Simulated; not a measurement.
Here is a calculation.

The input input.yaml:

```yaml
crystal:
  lattice:
    - [2.2219760738, 1.2828584843, 7.2598916063]
    - [-2.2219760738, 1.2828584843, 7.2598916063]
    - [0.0, -2.5657169687, 7.2598916063]
  atoms:
    - { symbol: Pb, position: [0.258288, 0.258288, 0.258288] }
    - { symbol: Pb, position: [0.741712, 0.741712, 0.741712] }
    - { symbol: Te, position: [0.5, 0.5, 0.5] }
    - { symbol: S, position: [0.0, 0.0, 0.0] }
kpoints:
  mp_grid: { grid: [7, 7, 7] }
scf:
  occupations: { method: fermi_dirac, width: 0.05 }
hamiltonian:
  xc: pbe
  pseudopotentials: { kind: all_electron, lapw: { basis_error: 0.001 } }
output:
  forces: true
  stress: true
  eigenvalues: true
  populations: true
```

Potentials or basis: all-electron LAPW, scalar-relativistic.

Launch:

```sh
$ dft run input.yaml --threads 2 --pin off --max-ram 6144MiB --backend cpu --events-out ev --progress --plain --runs-dir out
```

**Question.** What does it give for the Loewdin charges?

**Answer.** Pb +0.36; Te -0.18; S -0.45 e.

**Question.** Predict the band gap on the k mesh.

**Answer.** 0.75 eV, direct.

**Question.** Estimate the largest force.

**Answer.** 0.032 eV/Å.

Forces in eV/Å, atoms in the order of the input:
```
Pb   0.000  0.000  0.032
Pb   0.000  0.000 -0.032
Te   0.000  0.000  0.000
S    0.000  0.000  0.000
```

Caveat: spin-orbit coupling is left out, which as a rule narrows the gap of such compounds by several tenths of an eV; an odd mesh through Γ misses points on the zone boundary, where band edges often lie.

The PBE single point behind this (4 atoms in its input) took 20 s (wall time) on 2 threads of Intel Xeon Platinum 8488C (Sapphire Rapids), with a peak memory of 0.7 GiB. The host was shared, and the program was a development build.
